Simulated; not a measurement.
# AgSb3: a trial structure relaxed, part 2 of 3

Aim: relax a trial structure of AgSb3 and see where it ends.

DFT PBE+D3(BJ), scalar-relativistic, plane waves, PAW. Earlier steps stand in the parts before.

## Step 3: A loose first relaxation

The input, input.yaml:

```yaml
crystal:
  lattice:
    - [3.15979485, 0.0, 0.0]
    - [0.0, 3.15979485, 0.0]
    - [0.0, 0.0, 24.0]
  atoms:
    - { symbol: Ag, position: [0.0, 0.0, 0.42125] }
    - { symbol: Sb, position: [0.0, 0.0, 0.53453602] }
    - { symbol: Sb, position: [0.0, 0.0, 0.30796398] }
    - { symbol: Sb, position: [0.0, 0.5, 0.69203602] }
  periodic: [true, true, false]
basis:
  ecutwfc: 420
kpoints:
  mp_grid: { grid: [6, 6, 1] }
hamiltonian:
  xc: pbe
  dispersion: d3bj
scf:
  occupations: { method: gaussian, width: 0.1 }
  lower_state_search: "off"
output:
  forces: true
  stress: true
  eigenvalues: true
relax:
  adjacent_minimum: "off"
  f_tol: 0.04
  max_steps: 70
  cell: { stress_2d_tol: 0.16 }
```

Started as:

```bash
> dft run input.yaml --threads 1 --pin off --max-ram 2560MiB --backend cpu --events-out ev --progress --plain --runs-dir out
```

Log:

```text
Warning: crystal.periodic: the lattice vector that does not repeat stood 0.000° off the slab's normal, 24.000 Å along it as the deck builds it. The run solves the slab on a vector along the normal, 42.235 Å long, with every atom where it was (on the deck's vector they left 14.78 Å outside them, and the widest stretch free of ions among them is 3.78 Å). A fractional position that the run reports is one of the run's cell, which starts as this one, and not of the deck's: it goes into a deck with that cell's vectors. The slab on that cell runs as it stands in a deck that lists each atom with its symbol and moment, types crystal.periodic and leaves out crystal.checkpoint, crystal.saddle_side, crystal.structure_sha256, crystal.space_group, crystal.setting, crystal.reduce_to_primitive, crystal.supercell, crystal.defects and each atom's wyckoff. Where those keys changed the vectors of the plane, lay the indices of each lattice_plane and lattice_line anew on these rows. Along the normal they count this vector already. An outside_sphere can name other atoms there (type this run's as sites). In the order of the run's atom list the slab is: crystal.lattice: [[3.15979485, 0.0, 0.0], [0.0, 3.15979485, 0.0], [0.0, 0.0, 42.23545792]]; position: [0.0, 0.0, 0.23937233068834687]; position: [0.0, 0.0, 0.3037463096599948]; position: [0.0, 0.0, 0.174998351716699]; position: [0.0, 0.5, 0.39324456979866457];
Warning: RAYON_NUM_THREADS=1 ignored (pool sized by the plan → 1); use --threads N
crystal.periodic: the lattice vector that does not repeat stood 0.000° off the slab's normal, 24.000 Å along it as the deck builds it. The run solves the slab on a vector along the normal, 42.235 Å long, with every atom where it was (on the deck's vector they left 14.78 Å outside them, and the widest stretch free of ions among them is 3.78 Å). A fractional position that the run reports is one of the run's cell, which starts as this one, and not of the deck's: it goes into a deck with that cell's vectors. The slab on that cell runs as it stands in a deck that lists each atom with its symbol and moment, types crystal.periodic and leaves out crystal.checkpoint, crystal.saddle_side, crystal.structure_sha256, crystal.space_group, crystal.setting, crystal.reduce_to_primitive, crystal.supercell, crystal.defects and each atom's wyckoff. Where those keys changed the vectors of the plane, lay the indices of each lattice_plane and lattice_line anew on these rows. Along the normal they count this vector already. An outside_sphere can name other atoms there (type this run's as sites). In the order of the run's atom list the slab is: crystal.lattice: [[3.15979485, 0.0, 0.0], [0.0, 3.15979485, 0.0], [0.0, 0.0, 42.23545792]]; position: [0.0, 0.0, 0.23937233068834687]; position: [0.0, 0.0, 0.3037463096599948]; position: [0.0, 0.0, 0.174998351716699]; position: [0.0, 0.5, 0.39324456979866457];
Engine: dft, aarch64-unknown-linux-gnu
Pseudopotentials: kind: paw
Pseudopotential: Ag, paw, valence charge 19, recommended cutoff 420 eV (normal), Ag.paw
Pseudopotential: Sb, paw, valence charge 15, recommended cutoff 420 eV (normal), Sb.paw
Functional definition: PBE
  parameter kappa = 0.804
  parameter beta = 0.06672455060314922
  exchange = pbe_x(kappa = kappa, mu = beta*pi^2/3)
  correlation = pbe_c(beta = beta)
Crystal: 4 atoms, lattice volume = 421.692 Å³
Basis set: ecut = 420 eV, 8309 PW (Γ), exchange–correlation on 48×48×576 points (8 copies of the dense FFT grid, shifted against one another)
Bands: 39, of which v1, the nominal top of the filled ones, is band 32 counted from 1 (31 counted from 0)
Symmetry: 4 space group operations
Space group: Pmm2 (ITA 25), of the structure as read, at distance tolerance 7.5e-5 Å
k-points: 16 of 36
Non-local potential: Ag, projectors of the file, l = 0: 3, l = 1: 2, l = 2: 2, l = 3: 1
Non-local potential: Sb, projectors of the file, l = 0: 2, l = 1: 2, l = 2: 2, l = 3: 2
PAW form: soft (Blöchl's): semilocal exchange-correlation on the pseudo side does not see the compensation charge
PAW one-centre angular grid: Ag, 590 points (default); XC on 64 Gauss nodes
PAW one-centre angular grid: Sb, 590 points (default); XC on 64 Gauss nodes
Initial density: superposition of atomic densities (neutral atoms: chi_scale 0, normalization atom), corrected by the library's trained network
Initial wavefunctions: pseudopotential atomic-orbital guess
Functional: x = pbe(κ = 0.804, μ = 0.2195149727645171), c = pbe(β = 0.06672455060314922)
SCF iter   1: F=—  HF=-27044.293993 eV  |F-HF|=—  |Δ(HF+E_count)|=         —  Δρ=2.14e-3  dr2=8.40e-1  ethr=1.77e-3  ⟨swp⟩=14.6  Hψ=3996  notcnv=0  defer=3
preconditioner: auto → LDOS  [metal: Δε(μ)=0.053 eV  Ē_g=7.544 eV  σ=0.100 eV  W_gap=0.29  n_scr=30 (ndim 8)  ℏωp=9.2 eV  f_vac=0.680  D(μ)=3.52/eV (n_scr^D=16)  β→1.0]
SCF iter   2: F=—  HF=-27044.281253 eV  |F-HF|=—  |Δ(HF+E_count)|=   1.27e-2  Δρ=2.13e-3  dr2=2.37e-1  ethr=1.31e-3  ⟨swp⟩=2.4  Hψ=873  notcnv=0  defer=33
SCF iter   3: F=—  HF=-27044.270069 eV  |F-HF|=—  |Δ(HF+E_count)|=   1.12e-2  Δρ=5.60e-4  dr2=3.68e-2  ethr=3.71e-4  ⟨swp⟩=2.6  Hψ=843  notcnv=0  defer=33
SCF iter   4: F=—  HF=-27044.268783 eV  |F-HF|=—  |Δ(HF+E_count)|=   1.29e-3  Δρ=3.25e-4  dr2=1.40e-3  ethr=5.76e-5  ⟨swp⟩=2.3  Hψ=911  notcnv=0  defer=33
SCF iter   5: F=—  HF=-27044.268649 eV  |F-HF|=—  |Δ(HF+E_count)|=   1.34e-4  Δρ=1.12e-4  dr2=7.01e-4  ethr=2.18e-6  ⟨swp⟩=2.6  Hψ=854  notcnv=0  defer=33
SCF iter   6: F=—  HF=-27044.268641 eV  |F-HF|=—  |Δ(HF+E_count)|=   7.75e-6  Δρ=3.73e-5  dr2=3.90e-5  ethr=1.10e-6  ⟨swp⟩=1.4  Hψ=603  notcnv=0  defer=33
SCF iter   7: F=—  HF=-27044.268752 eV  |F-HF|=—  |Δ(HF+E_count)|=   1.11e-4  Δρ=1.48e-5  dr2=1.52e-6  ethr=6.10e-8  ⟨swp⟩=3.0  Hψ=1011  notcnv=0  defer=21
SCF iter   8: F=—  HF=-27044.268753 eV  |F-HF|=—  |Δ(HF+E_count)|=   7.91e-7  Δρ=6.57e-6  dr2=5.05e-7  ethr=2.37e-9  ⟨swp⟩=3.2  Hψ=1218  notcnv=0  defer=21
SCF iter   9: F=-27044.268753 eV  HF=-27044.268753 eV  |F-HF|=2.68e-8  |Δ(HF+E_count)|=   4.10e-8  Δρ=2.00e-6  dr2=5.04e-8  ethr=1.56e-10  ⟨swp⟩=16.1  Hψ=4150  notcnv=0
SCF 1 converged in 9 iterations: F = -27044.268753 eV  dr2 = 5.04e-8
relax step   1: F+E_penalty+E_count = -27044.26875269 eV  Δ(F+E_penalty+E_count) = +0.000e0 eV  max|allowed force component| = 3.490e-1 eV/Å  Δτ_max = 0.0000 Å  P = -7.743 N/m  Ω = 421.692 Å³  fix = [c, alpha, beta]  reactions: c +0.000 N/m  (9 SCF iters, dr2 threshold 1.00e-7 eV, accepted)
Crystal: 4 atoms, lattice volume = 400.509 Å³
Basis set: ecut = 420 eV, 7865 PW (Γ), exchange–correlation on 48×48×576 points (8 copies of the dense FFT grid, shifted against one another)
Initial density: handed on by an earlier stage of this run
Initial wavefunctions: those handed on with the density
iter 1 solved again at ethr=3.50e-5 eV; its pass at ethr=3.10e-3 eV (dr2=2.24e-2 eV) is discarded
SCF iter   1: F=—  HF=-27044.558288 eV  |F-HF|=—  |Δ(HF+E_count)|=         —  Δρ=2.04e-3  dr2=2.36e-2  ethr=3.50e-5  ⟨swp⟩=3.2  Hψ=4358  notcnv=0
preconditioner: auto → LDOS  [metal: Δε(μ)=0.048 eV  Ē_g=7.734 eV  σ=0.100 eV  W_gap=0.27  n_scr=26 (ndim 8)  ℏωp=9.5 eV  f_vac=0.686  D(μ)=3.95/eV (n_scr^D=16)  β→1.0]
SCF iter   2: F=—  HF=-27044.556951 eV  |F-HF|=—  |Δ(HF+E_count)|=   1.34e-3  Δρ=1.50e-3  dr2=1.32e-2  ethr=3.50e-5  ⟨swp⟩=2.7  Hψ=1239  notcnv=0
SCF iter   3: F=—  HF=-27044.554746 eV  |F-HF|=—  |Δ(HF+E_count)|=   2.20e-3  Δρ=4.64e-4  dr2=1.70e-3  ethr=2.06e-5  ⟨swp⟩=3.0  Hψ=1371  notcnv=0
SCF iter   4: F=—  HF=-27044.554610 eV  |F-HF|=—  |Δ(HF+E_count)|=   1.36e-4  Δρ=1.59e-4  dr2=1.78e-4  ethr=2.66e-6  ⟨swp⟩=3.4  Hψ=1216  notcnv=0
SCF iter   5: F=—  HF=-27044.554741 eV  |F-HF|=—  |Δ(HF+E_count)|=   1.31e-4  Δρ=8.61e-5  dr2=4.89e-5  ethr=2.78e-7  ⟨swp⟩=3.0  Hψ=1263  notcnv=0
SCF iter   6: F=—  HF=-27044.554742 eV  |F-HF|=—  |Δ(HF+E_count)|=   6.20e-7  Δρ=1.62e-5  dr2=2.75e-6  ethr=7.64e-8  ⟨swp⟩=3.2  Hψ=1069  notcnv=0
SCF iter   7: F=—  HF=-27044.554743 eV  |F-HF|=—  |Δ(HF+E_count)|=   1.37e-6  Δρ=7.72e-6  dr2=4.42e-7  ethr=4.30e-9  ⟨swp⟩=3.4  Hψ=1255  notcnv=0
iter 8 did not close the SCF: its close was put off until two iterations running show no level that it waits for move by more than its bar (scf_convergence_deferred on its scf_iter line)
SCF iter   8: F=-27044.554744 eV  HF=-27044.554744 eV  |F-HF|=9.38e-8  |Δ(HF+E_count)|=   6.36e-7  Δρ=2.87e-6  dr2=6.97e-8  ethr=6.25e-10  ⟨swp⟩=18.6  Hψ=3590  notcnv=0
iter 9 did not close the SCF: its close was put off until two iterations running show no level that it waits for move by more than its bar (scf_convergence_deferred on its scf_iter line)
SCF iter   9: F=-27044.554744 eV  HF=-27044.554744 eV  |F-HF|=3.02e-8  |Δ(HF+E_count)|=   8.76e-8  Δρ=1.22e-6  dr2=2.00e-8  ethr=1.09e-10  ⟨swp⟩=3.6  Hψ=2208  notcnv=0
SCF iter  10: F=-27044.554744 eV  HF=-27044.554744 eV  |F-HF|=1.00e-8  |Δ(HF+E_count)|=   3.31e-8  Δρ=3.58e-7  dr2=2.20e-9  ethr=3.12e-11  ⟨swp⟩=3.2  Hψ=2237  notcnv=0
SCF 2 converged in 10 iterations: F = -27044.554744 eV  dr2 = 2.20e-9
relax step   2: F+E_penalty+E_count = -27044.55474419 eV  Δ(F+E_penalty+E_count) = -2.860e-1 eV  max|allowed force component| = 3.625e-1 eV/Å  Δτ_max = 0.1952 Å  P = -3.906 N/m  Ω = 400.509 Å³  energy of the carried Pulay correction = +1.296e-3 eV  fix = [c, alpha, beta]  reactions: c +0.000 N/m  (10 SCF iters, dr2 threshold 4.00e-7 eV, accepted)
Crystal: 4 atoms, lattice volume = 390.501 Å³
Basis set: ecut = 420 eV, 7529 PW (Γ), exchange–correlation on 48×48×576 points (8 copies of the dense FFT grid, shifted against one another)
iter 1 solved again at ethr=5.04e-5 eV; its pass at ethr=3.10e-3 eV (dr2=3.23e-2 eV) is discarded
SCF iter   1: F=—  HF=-27044.684948 eV  |F-HF|=—  |Δ(HF+E_count)|=         —  Δρ=1.97e-3  dr2=3.21e-2  ethr=5.04e-5  ⟨swp⟩=3.1  Hψ=4363  notcnv=0
preconditioner: auto → LDOS  [metal: Δε(μ)=0.062 eV  Ē_g=7.895 eV  σ=0.100 eV  W_gap=0.33  n_scr=26 (ndim 8)  ℏωp=9.6 eV  f_vac=0.692  D(μ)=3.35/eV (n_scr^D=16)  β→1.0]
SCF iter   2: F=—  HF=-27044.684301 eV  |F-HF|=—  |Δ(HF+E_count)|=   6.47e-4  Δρ=1.25e-3  dr2=9.68e-3  ethr=5.01e-5  ⟨swp⟩=2.9  Hψ=1253  notcnv=0
SCF iter   3: F=—  HF=-27044.682236 eV  |F-HF|=—  |Δ(HF+E_count)|=   2.06e-3  Δρ=4.15e-4  dr2=2.35e-3  ethr=1.51e-5  ⟨swp⟩=3.0  Hψ=1362  notcnv=0
SCF iter   4: F=—  HF=-27044.681986 eV  |F-HF|=—  |Δ(HF+E_count)|=   2.50e-4  Δρ=1.33e-4  dr2=2.40e-4  ethr=3.68e-6  ⟨swp⟩=3.1  Hψ=1205  notcnv=0
SCF iter   5: F=—  HF=-27044.682102 eV  |F-HF|=—  |Δ(HF+E_count)|=   1.16e-4  Δρ=3.86e-5  dr2=2.14e-5  ethr=3.76e-7  ⟨swp⟩=2.9  Hψ=1241  notcnv=0
SCF iter   6: F=—  HF=-27044.682103 eV  |F-HF|=—  |Δ(HF+E_count)|=   7.96e-7  Δρ=1.31e-5  dr2=1.25e-6  ethr=3.34e-8  ⟨swp⟩=3.2  Hψ=1262  notcnv=0
SCF iter   7: F=—  HF=-27044.682103 eV  |F-HF|=—  |Δ(HF+E_count)|=   4.12e-7  Δρ=7.52e-6  dr2=4.27e-7  ethr=6.25e-10  ⟨swp⟩=16.4  Hψ=3866  notcnv=0
iter 8 did not close the SCF: its close was put off until two iterations running show no level that it waits for move by more than its bar (scf_convergence_deferred on its scf_iter line)
SCF iter   8: F=-27044.682103 eV  HF=-27044.682103 eV  |F-HF|=3.28e-8  |Δ(HF+E_count)|=   1.94e-8  Δρ=2.31e-6  dr2=8.14e-8  ethr=6.25e-10  ⟨swp⟩=6.8  Hψ=2300  notcnv=0
SCF iter   9: F=-27044.682103 eV  HF=-27044.682103 eV  |F-HF|=8.38e-9  |Δ(HF+E_count)|=   1.47e-8  Δρ=8.81e-7  dr2=7.51e-9  ethr=1.27e-10  ⟨swp⟩=3.5  Hψ=2340  notcnv=0
SCF 3 converged in 9 iterations: F = -27044.682103 eV  dr2 = 7.51e-9
relax step   3: F+E_penalty+E_count = -27044.68210304 eV  Δ(F+E_penalty+E_count) = -1.274e-1 eV  max|allowed force component| = 2.562e-1 eV/Å  Δτ_max = 0.1957 Å  P = -1.252 N/m  Ω = 390.501 Å³  energy of the carried Pulay correction = +1.932e-3 eV  fix = [c, alpha, beta]  reactions: c +0.000 N/m  (9 SCF iters, dr2 threshold 4.00e-7 eV, accepted)
[... 15 lines left out ...]
relax step   4: F+E_penalty+E_count = -27044.71027344 eV  Δ(F+E_penalty+E_count) = -2.817e-2 eV  max|allowed force component| = 2.277e-1 eV/Å  Δτ_max = 0.1934 Å  P = +0.081 N/m  Ω = 386.890 Å³  energy of the carried Pulay correction = +2.165e-3 eV  fix = [c, alpha, beta]  reactions: c +0.000 N/m  (9 SCF iters, dr2 threshold 4.00e-7 eV, accepted)
[... 15 lines left out ...]
relax step   5: F+E_penalty+E_count = -27044.71658677 eV  Δ(F+E_penalty+E_count) = -6.313e-3 eV  max|allowed force component| = 9.440e-2 eV/Å  Δτ_max = 0.0444 Å  P = -0.003 N/m  Ω = 387.404 Å³  energy of the carried Pulay correction = +2.132e-3 eV  fix = [c, alpha, beta]  reactions: c +0.000 N/m  (9 SCF iters, dr2 threshold 4.00e-7 eV, accepted)
[... 14 lines left out ...]
relax step   6: F+E_penalty+E_count = -27044.71781829 eV  Δ(F+E_penalty+E_count) = -1.232e-3 eV  max|allowed force component| = 2.882e-3 eV/Å  Δτ_max = 0.0183 Å  P = +0.016 N/m  Ω = 387.386 Å³  energy of the carried Pulay correction = +2.133e-3 eV  fix = [c, alpha, beta]  reactions: c +0.000 N/m  (8 SCF iters, dr2 threshold 4.00e-7 eV, accepted)
Initial wavefunctions: pseudopotential atomic-orbital guess (no wavefunctions were taken with the density)
iter 1 solved again at ethr=1.86e-6 eV; its pass at ethr=3.10e-3 eV (dr2=1.19e-3 eV) is discarded
SCF iter   1: F=—  HF=-27044.715369 eV  |F-HF|=—  |Δ(HF+E_count)|=         —  Δρ=6.86e-5  dr2=2.74e-6  ethr=1.86e-6  ⟨swp⟩=5.7  Hψ=6277  notcnv=0
eigensolver tolerance schedule: the retry pair's looser diagonalisation over-reported the residual by 434.05 of it (diagonalisation noise at 0.35 of the residual, at the tolerance the schedule requests for it); recorded, not acted on — ethr = c·dr2/N_el stays at c = 1.0e-1
preconditioner: auto → LDOS  [metal: Δε(μ)=0.076 eV  Ē_g=7.986 eV  σ=0.100 eV  W_gap=0.40  n_scr=26 (ndim 8)  ℏωp=9.6 eV  f_vac=0.698  D(μ)=3.04/eV (n_scr^D=16)  β→1.0]
SCF iter   2: F=—  HF=-27044.715462 eV  |F-HF|=—  |Δ(HF+E_count)|=   9.27e-5  Δρ=2.91e-5  dr2=2.26e-6  ethr=4.28e-9  ⟨swp⟩=4.1  Hψ=1636  notcnv=0
SCF iter   3: F=—  HF=-27044.715461 eV  |F-HF|=—  |Δ(HF+E_count)|=   5.90e-7  Δρ=1.28e-5  dr2=5.23e-7  ethr=3.53e-9  ⟨swp⟩=2.9  Hψ=1248  notcnv=0
SCF iter   4: F=—  HF=-27044.715461 eV  |F-HF|=—  |Δ(HF+E_count)|=   6.05e-8  Δρ=2.89e-6  dr2=3.06e-8  ethr=8.18e-10  ⟨swp⟩=2.9  Hψ=1251  notcnv=0
SCF iter   5: F=—  HF=-27044.715461 eV  |F-HF|=—  |Δ(HF+E_count)|=   3.31e-9  Δρ=7.63e-7  dr2=2.99e-9  ethr=4.78e-11  ⟨swp⟩=3.0  Hψ=1261  notcnv=0
SCF iter   6: F=—  HF=-27044.715461 eV  |F-HF|=—  |Δ(HF+E_count)|=   3.17e-9  Δρ=2.12e-7  dr2=1.99e-10  ethr=4.67e-12  ⟨swp⟩=3.1  Hψ=1349  notcnv=0
SCF iter   7: F=-27044.715461 eV  HF=-27044.715461 eV  |F-HF|=3.78e-10  |Δ(HF+E_count)|=   1.24e-9  Δρ=5.25e-8  dr2=1.28e-11  ethr=1.00e-12  ⟨swp⟩=13.1  Hψ=3476  notcnv=0
SCF 7 converged in 7 iterations: F = -27044.715461 eV  dr2 = 1.28e-11
relax step   7: F+E_penalty+E_count = -27044.71546125 eV  Δ(F+E_penalty+E_count) = +2.357e-3 eV  max|allowed force component| = 2.884e-3 eV/Å  Δτ_max = 0.0000 Å  P = +0.018 N/m  Ω = 387.386 Å³  fix = [c, alpha, beta]  reactions: c +0.000 N/m  stress off target by 3.81e-2 N/m on what of the cell is left free  SCF on the basis re-selected at this cell (its energy is not comparable with the rows above)  (7 SCF iters)
basis re-selected at this cell: Δ(F+E_penalty+E_count) = +2.357e-3 eV, ΔP = +0.002 N/m vs the last step (what re-selecting the basis moved, of the pressure what is left beyond the Pulay correction that the steps carried, after the strain that the cell walked since its last selection, with what the two solves' SCF thresholds leave and, on support functions, any second-order correction that the steps lacked; it is no measure of the basis error at this ecutwfc). This SCF's stress stands 3.81e-2 N/m from its target on what of the cell is left free (relax.cell.stress_2d_tol is 1.60e-1 N/m) and its largest allowed force component is 2.88e-3 eV/Å (relax.f_tol is 4.00e-2 eV/Å): within both
SCF converged after 7 iterations
Free energy (F): -27044.715461 eV
Harris-Foulkes:  -27044.715461 eV  (|F-HF|=3.78e-10)
Internal energy: -27044.700254 eV  (E = F + TS)
E sigma→0 (E₀):  -27044.707858 eV
Entropy (-TS):   -0.015207 eV (-3.802 meV/atom)
Fermi energy:    -4.420703 eV
--- Per-component energies (eV) ---
  E_band       = -1784.949629
  E_kinetic    = 1148.093736
  E_local      = -289837.078983  (includes V_loc(G=0)·N_el)
  E_nonlocal   = 1166.244696
  E_hartree    = 144077.257005
  E_xc         = -599.552559
  E_vxc        = -522.632643  (∫ρ·V_xc dr)
  E_paw        = -17627.620320  (= ΣΔE_a)
  E_vpaw       = -1894.090520  (= ΣTr[D̂ρ^β])
  E_aug_tail   = 0.000305  (compensation charges beyond the density's cutoff)
  E_ewald      = 134629.556314
  E_disp       = -1.600448  (pairwise vdW)
  E_smearing   = -0.015207  (= −TS)
  E_closure    = -0.000000  (closes the sum)
  Σ components = -27044.715461   (vs F -27044.715461, Δ=0.00e0)
--- Forces (eV/Å), atoms counted from 1 ---
  atom   1  Ag     0.00000000    -0.00000000    -0.00288399
  atom   2  Sb     0.00000000     0.00000000     0.00004590
  atom   3  Sb     0.00000000     0.00000000     0.00144229
  atom   4  Sb     0.00000000     0.00000000     0.00139555
  max |Σ_I F_I| component: 2.50e-7 eV/Å
--- 2D stress c σ (N/m, compression-positive) ---
       -0.001593       0.000000       0.000000
        0.000000       0.038103       0.000000
        0.000000       0.000000       0.000000
  P = ½ c Tr σ = 0.0183 N/m
--- Band table (eV; the first three rows and the last of 16) ---
  k-point 0: bands = ["-96.2177", "-59.8095", "-59.6217", "-59.6214", "-33.6295", "-33.5120", "-33.4929", "-33.4229", "-33.4029", "-33.3999", "-33.3822", "-33.3391", "-33.3277", "-33.2907", "-33.2845", "-33.1812", "-33.1141", "-33.1008", "-33.0817", "-16.6349", "-15.7899", "-15.3644", "-9.7373", "-9.4647", "-9.3949", "-8.2668", "-8.2340", "-8.2224", "-7.7241", "-5.9818", "-2.9594", "-0.7438 (-0.7447°)", "-0.4982 (-0.4982°)", "-0.2670 (-0.2776°)", "-0.0416 (-0.0416°?)", "0.3644", "0.4597", "0.6740", "0.6937"]
  k-point 1: bands = ["-96.2170", "-59.8086", "-59.6324", "-59.6209", "-33.5924", "-33.4857", "-33.4703", "-33.4399", "-33.4162", "-33.3861", "-33.3809", "-33.3428", "-33.3064", "-33.2977", "-33.2895", "-33.1648", "-33.1273", "-33.1160", "-33.0804", "-16.1958", "-15.3711", "-14.9512", "-9.5252", "-9.3648", "-8.9135", "-8.5855", "-8.2143", "-7.8543", "-7.7068", "-5.6053", "-3.9228", "-2.9508", "-2.6889", "-2.5239", "-0.2975 (-0.2984°)", "0.1430 (0.1346°)", "0.4045 (0.4045°)", "0.9125", "1.1149"]
  k-point 2: bands = ["-96.2158", "-59.8068", "-59.6545", "-59.6192", "-33.5436", "-33.4719", "-33.4427", "-33.4374", "-33.4273", "-33.3784", "-33.3706", "-33.3294", "-33.3241", "-33.2873", "-33.2616", "-33.1537", "-33.1463", "-33.1108", "-33.0780", "-14.9291", "-14.1995", "-13.8220", "-9.3513", "-9.1478", "-9.0403", "-8.1748", "-8.1020", "-7.9045", "-7.4246", "-6.9094", "-6.6765", "-6.0476", "-4.6361", "-2.1329", "-0.0385 (-0.0385°)", "0.7086 (0.7085°)", "1.3637 (1.3616°)", "1.5806", "1.7642"]
  k-point 15: bands = ["-96.2121", "-59.8017", "-59.6693", "-59.6610", "-33.5311", "-33.4773", "-33.4444", "-33.4115", "-33.4064", "-33.3687", "-33.3524", "-33.3065", "-33.2944", "-33.2418", "-33.1925", "-33.1538", "-33.1436", "-33.0715", "-33.0254", "-10.8785", "-10.0932", "-10.0791", "-9.2785", "-9.1796", "-9.1145", "-8.0750", "-7.2608", "-7.2213", "-7.1290", "-7.0577", "-6.9023", "-6.6617", "-6.5540", "-2.9454", "-2.4608", "-2.4267", "-1.3204", "-1.2458", "-0.8538"]
  ° read free of the cell's end (the report's vacuum.weakly_bound_levels)
  °? not known for the slab's own: over its row's bound_up_to_ev there, or no deeper under its free states than its continued_xc_part_ev in size
--- Relaxed structure (6 steps of the walk, 6 accepted, 1 SCFs on fresh bases) ---
  F+E_penalty+E_count = -27044.71546125 eV   max|allowed force component| = 2.884e-3 eV/Å   (the final SCF, on the basis selected at the relaxed cell)
  cell:  # Å, volume = 387.3860 Å³
    - [3.0099104927070908, 0.0, 0.0]
    - [0.0, 3.0472852208556063, 0.0]
    - [0.0, 0.0, 42.23545792]
  atoms:
    - { symbol: Ag, position: [0.0, 0.0, 0.24339644078013511] }
    - { symbol: Sb, position: [0.0, 0.0, 0.30842232163739414] }
    - { symbol: Sb, position: [0.0, 0.0, 0.17952481525658487] }
    - { symbol: Sb, position: [0.0, 0.49999999999999994, 0.3800179841895911] }
```

Wall time 3.7 min (1 thread of Arm Neoverse V1, shared host); peak memory 0.66 GiB.

Relaxation path:

```
step  energy from step 1 (eV/cell)  largest force component (eV/Å)  area (Å²)
   1                        0.0000                          0.3490      9.984
   2                       -0.2860                          0.3625      9.483
   3                       -0.4133                          0.2562      9.246
   4                       -0.4415                          0.2277      9.160
   5                       -0.4478                          0.0944      9.172
   6                       -0.4491                          0.0029      9.172
   7                       -0.4467                          0.0029      9.172
```

Step 1 is the start. The plane-wave basis is chosen anew at step 7, where the geometry repeats and the energy can jump. The program itself set the box along c to 42.2 Å, to cut off the images.

```csv
,before,after
a (Å),3.160,3.010
b (Å),3.160,3.047
γ (°),90.0,90.0
area (Å²/atom),2.50,2.29
thickness between outermost nuclei (Å),9.22,8.47
shortest distance (Å),2.719,2.698
layer group,pmm2 (No. 23),pmm2 (No. 23)
```

[end of part 2 of 3]
